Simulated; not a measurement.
# LaHg: stress in a strained cell

Aim: deform LaHg (equal xx and yy strain of +1 %) and compute stress, forces and field gradients with LAPW, PAW and all-electron datasets made for the crystal.

Program: an electronic-structure code. Level of theory: DFT LDA, scalar-relativistic. These are calculated values, not measurements.

## (1) The structure to begin with

The structure is cubic, space group Pm-3m (No. 221). The conventional cell has a = 3.837 Å, b = 3.837 Å, c = 3.837 Å, α = 90.00°, β = 90.00°, γ = 90.00°. La (site symmetry m-3m) is surrounded by 8 Hg at 3.32 Å. Hg (site symmetry m-3m) is surrounded by 8 La at 3.32 Å.

Structure file:

```cif
data_structure
_symmetry_space_group_name_H-M 'Pm-3m'
_symmetry_Int_Tables_number 221
_cell_length_a 3.8370
_cell_length_b 3.8370
_cell_length_c 3.8370
_cell_angle_alpha 90.000
_cell_angle_beta 90.000
_cell_angle_gamma 90.000
_cell_volume 56.49
loop_
_atom_site_label
_atom_site_type_symbol
_atom_site_symmetry_multiplicity
_atom_site_Wyckoff_symbol
_atom_site_fract_x
_atom_site_fract_y
_atom_site_fract_z
_atom_site_occupancy
La1 La 1 b 0.50000 0.50000 0.50000 1
Hg1 Hg 1 a 0.00000 0.00000 0.00000 1
```

The file gives the conventional cell by its symmetry; the runs use the cell typed in the input.

Atoms are numbered in the order of the input: La1, Hg2.

## (2) The deformed structure

Space group Pm-3m before, P4/mmm after.

## (3) LAPW, all electrons

input.yaml reads:

```yaml
crystal:
  lattice:
    - [3.87537, 0.0, 0.0]
    - [0.0, 3.87537, 0.0]
    - [0.0, 0.0, 3.837]
  atoms:
    - { symbol: La, position: [0.5, 0.5, 0.5] }
    - { symbol: Hg, position: [0.0, 0.0, 0.0] }
kpoints:
  mp_grid: { grid: [11, 11, 11] }
  band_path:
    path:
      - [0.0, 0.0, 0.0]
      - [0.0, 0.5, 0.0]
      - [0.5, 0.5, 0.0]
      - [0.0, 0.0, 0.0]
      - [0.0, 0.0, 0.5]
      - [0.0, 0.5, 0.5]
      - [0.5, 0.5, 0.5]
      - [0.0, 0.0, 0.5]
      - [0.0, 0.5, 0.0]
    npoints: 5
scf:
  occupations: { method: fermi_dirac, width: 0.08 }
hamiltonian:
  xc: lda
  pseudopotentials: { kind: all_electron, lapw: { basis_error: 0.001 } }
output:
  forces: true
  stress: true
  eigenvalues: true
```

On the command line:

```bash
$ dft run input.yaml --threads 1 --pin off --max-ram 3072MiB --backend cpu --events-out ev --progress --plain --runs-dir out
```

What it wrote (excerpt; [...] marks lines left out):

```text
LAPW: plane waves up to 6.474 Å⁻¹, error target 1.0e-3 eV per atom; small_component_spin mean_spin; La in spheres of 1.606 Å, 29 of its electrons in bands, Dirac shells []; Hg in spheres of 1.739 Å, 34 of its electrons in bands, Dirac shells []
[...]
Pseudopotentials: kind: all_electron
Pseudopotential: La, LAPW, valence charge 29, Koelling and Harmon's equation, gaussian nucleus
Pseudopotential: Hg, LAPW, valence charge 34, Koelling and Harmon's equation, gaussian nucleus
Functional definition: SPW92
[...]
Crystal: 2 atoms, lattice volume = 57.626 Å³
Basis set: ecut = 159.66866126222203 eV, 251 PW (Γ), exchange–correlation at level 2
Bands: 38, of which v1, the nominal top of the filled ones, is band 32 counted from 1 (31 counted from 0)
Symmetry: 16 space group operations
Space group: P4/mmm (ITA 123), of the structure as read, at distance tolerance 3.9e-5 Å
k-points: 126 of 1331
[...]
SCF iter   1: F=—  HF=-764475.061018 eV  |F-HF|=—  |Δ(HF+E_count)|=         —  Δρ=1.26e-2  dr2=2.05e-1  ethr=3.24e-4  ⟨swp⟩=2.3  Hψ=29747  notcnv=0
[...]
SCF iter  10: F=-764474.570879 eV  HF=-764474.570879 eV  |F-HF|=4.45e-8  |Δ(HF+E_count)|=   1.20e-7  Δρ=5.13e-6  dr2=4.70e-8  ethr=6.87e-11  ⟨swp⟩=3.0  Hψ=15973  notcnv=0
[...]
NSCF: frozen V_eff on 41 k-points
SCF converged after 10 iterations
Free energy (F): -764474.570879 eV
[...]
E sigma→0 (E₀):  -764474.541633 eV
Entropy (-TS):   -0.058493 eV (-29.246 meV/atom)
Fermi energy:    16.545701 eV
[...]
--- Forces (eV/Å), atoms counted from 1 ---
  atom   1  La    -0.00000000    -0.00000000     0.00000000
  atom   2  Hg    -0.00000000    -0.00000000     0.00000000
[...]
--- Stress (GPa, compression-positive) ---
       -2.981929       0.000000       0.000000
        0.000000      -2.981929       0.000000
        0.000000       0.000000      -2.805661
  P = ⅓ Tr σ = -2.9232 GPa (-29.232 kbar)
--- Band table (eV; the first three rows and the last of 126) ---
[...]
```

Wall time 37 s (1 thread of Intel Xeon Platinum 8375C at 2.90GHz (Ice Lake), shared host); peak memory 0.55 GiB.

Read from it: pressure -2.92 GPa; no gap.

## (4) PAW on the default files

input.yaml reads:

```yaml
crystal:
  lattice:
    - [3.87537, 0.0, 0.0]
    - [0.0, 3.87537, 0.0]
    - [0.0, 0.0, 3.837]
  atoms:
    - { symbol: La, position: [0.5, 0.5, 0.5] }
    - { symbol: Hg, position: [0.0, 0.0, 0.0] }
kpoints:
  mp_grid: { grid: [11, 11, 11] }
scf:
  occupations: { method: fermi_dirac, width: 0.08 }
hamiltonian:
  xc: lda
  pseudopotentials: { kind: paw }
output:
  forces: true
  stress: true
  eigenvalues: true
  efg: { contact_densities: true }
```

On the command line:

```bash
$ dft run input.yaml --threads 1 --pin off --max-ram 3072MiB --backend cpu --events-out ev --progress --plain --runs-dir out
```

What it wrote (excerpt; [...] marks lines left out):

```text
La, Hg: output.efg is read without spin–orbit coupling, which moves field gradients at and beside such atoms by some per cent and up to a factor of two; PAW files take it under magnetization.noncollinear and magnetization.spin_orbit
[...]
Pseudopotentials: kind: paw
Pseudopotential: La, paw, valence charge 11, recommended cutoff 420 eV (normal)
Pseudopotential: Hg, paw, valence charge 20, recommended cutoff 420 eV (normal)
[... 1 set-up line as earlier in the session ...]
[...]
Crystal: 2 atoms, lattice volume = 57.626 Å³
Basis set: ecut = 420 eV, 1141 PW (Γ)
Bands: 20, of which v1, the nominal top of the filled ones, is band 16 counted from 1 (15 counted from 0)
[... 2 set-up lines as earlier in the session ...]
k-points: 126 of 1331
[...]
  atom   2  Hg     0.00000000    -0.00000000     0.00000000
[...]
--- Stress (GPa, compression-positive) ---
       -2.998786       0.000000       0.000000
        0.000000      -2.998786       0.000000
        0.000000       0.000000      -2.822954
  P = ⅓ Tr σ = -2.9402 GPa (-29.402 kbar)
--- PAW observables at the nuclei: V_zz in 10²¹ V/m², potentials from the cell's mean, atoms counted from 1 ---
  atom   1  La V_zz =    +0.511498   η = 0.0000   by run symmetry: allowed
            electrostatic potential = -9878.899412 V   contact ρ = 2238459.949557 e/Å³
  atom   2  Hg V_zz =    +0.078366   η = 0.0000   by run symmetry: allowed
            electrostatic potential = -16794.195170 V   contact ρ = 14075733.964547 e/Å³
--- Band table (eV; the first three rows and the last of 126) ---
  k-point 0: bands = ["-102.2075", "-50.4721", "-50.4721", "-50.4705", "-19.7956", "-3.1824", "-3.1824", "-3.1546", "5.7509", "5.7547", "6.1622", "6.1758", "6.1758", "6.2583", "13.2633", "13.2877", "14.6435", "14.6435", "14.6695", "14.7477"]
[...]
```

It took 8.7 s on 1 thread of Intel Xeon Platinum 8375C at 2.90GHz (Ice Lake), shared host; peak memory 0.51 GiB.

Result: pressure -2.94 GPa; no gap; Vzz La1 0.51 (η = 0.00), Hg2 0.08 (η = 0.00) (10²¹ V/m²).

## (5) Datasets made for this crystal

input.yaml: that of step 4 with these lines changed.

```diff
@@ -14,3 +14,3 @@
   xc: lda
-  pseudopotentials: { kind: paw }
+  pseudopotentials: { kind: all_electron, datasets: crystal }
 output:
```

On the command line:

```bash
$ dft run input.yaml --threads 1 --pin off --max-ram 3072MiB --backend cpu --events-out ev --progress --plain --runs-dir out
```

What it wrote (excerpt; [...] marks lines left out):

```text
[...]
band count auto-derived: 24 (N_el = 23.0; filled up to band 12; 16 by the electrons, moments and atoms)
La, Hg: output.efg is read without spin–orbit coupling, which moves field gradients at and beside such atoms by some per cent and up to a factor of two; PAW files take it under magnetization.noncollinear and magnetization.spin_orbit
[...]
[... 1 set-up line as earlier in the session ...]
Pseudopotential: La, paw, valence charge 11, recommended cutoff 260 eV (normal), Koelling and Harmon's equation, gaussian nucleus
Pseudopotential: Hg, paw, valence charge 12, recommended cutoff 260 eV (normal), Koelling and Harmon's equation, gaussian nucleus
[... 1 set-up line as earlier in the session ...]
[...]
Crystal: 2 atoms, lattice volume = 57.626 Å³
Basis set: ecut = 260 eV, 515 PW (Γ)
Bands: 24, of which v1, the nominal top of the filled ones, is band 12 counted from 1 (11 counted from 0)
[...]
  atom   2  Hg    -0.00000000     0.00000000     0.00000000
[...]
--- Stress (GPa, compression-positive) ---
       -2.982404       0.000000       0.000000
        0.000000      -2.982404       0.000000
        0.000000       0.000000      -2.806159
  P = ⅓ Tr σ = -2.9237 GPa (-29.237 kbar)
--- PAW observables at the nuclei: V_zz in 10²¹ V/m², potentials from the cell's mean, atoms counted from 1 ---
  atom   1  La V_zz =    +0.512825   η = 0.0000   by run symmetry: allowed
            electrostatic potential = -9874.067369 V   contact ρ = 2237972.964801 e/Å³
  atom   2  Hg V_zz =    +0.082821   η = 0.0000   by run symmetry: allowed
            electrostatic potential = -16787.472995 V   contact ρ = 14066496.328613 e/Å³
--- Band table (eV; the first three rows and the last of 126) ---
  k-point 0: bands = ["-16.5611", "0.0489", "0.0489", "0.0767", "8.9801", "8.9840", "9.3925", "9.4061", "9.4061", "9.4871", "16.4928", "16.5173", "17.8915", "17.8915", "17.9177", "17.9978", "17.9978", "18.0097", "18.2035", "20.7566", "20.8131"]
[...]
```

Run time: 23 s. Hardware: 1 thread of Intel Xeon Platinum 8375C at 2.90GHz (Ice Lake), shared host; peak memory 0.74 GiB.

Result: pressure -2.92 GPa; no gap; Vzz La1 0.51 (η = 0.00), Hg2 0.08 (η = 0.00) (10²¹ V/m²).

## (6) Side by side

Stress (GPa, compression positive):

| method | xx | yy | zz | yz | xz | xy |
| --- | --- | --- | --- | --- | --- | --- |
| LAPW | -2.98 | -2.98 | -2.81 | 0.00 | 0.00 | 0.00 |
| PAW | -3.00 | -3.00 | -2.82 | 0.00 | 0.00 | 0.00 |
| crystal datasets | -2.98 | -2.98 | -2.81 | 0.00 | 0.00 | 0.00 |

| method | pressure (GPa) | Vzz La1 (10²¹ V/m²) | Vzz Hg2 (10²¹ V/m²) | SCF cycles, all passes |
| --- | --- | --- | --- | --- |
| LAPW | -2.92 | – | – | 10 |
| PAW | -2.94 | 0.51 | 0.08 | 6 |
| crystal datasets | -2.92 | 0.51 | 0.08 | 9 |

## (7) Outcome

| quantity | value |
| --- | --- |
| pressure | LAPW -2.92, PAW -2.94, crystal datasets -2.92 GPa |
| largest shear or deviatoric stress (LAPW) | 0.12 GPa |

The largest part of the stress beyond the pressure is 0.12 GPa in size, in the zz component; the atoms are carried along and not relaxed. No run of the undeformed cell stands beside it, so the pressure holds what the given cell had before the change. PAW: stress within 0.02 GPa of LAPW. Crystal datasets: stress within 0.01 GPa of LAPW. Spin-orbit coupling is left out, though the cell holds Hg; in elements this heavy it can shift bands and gaps by tenths of an eV.
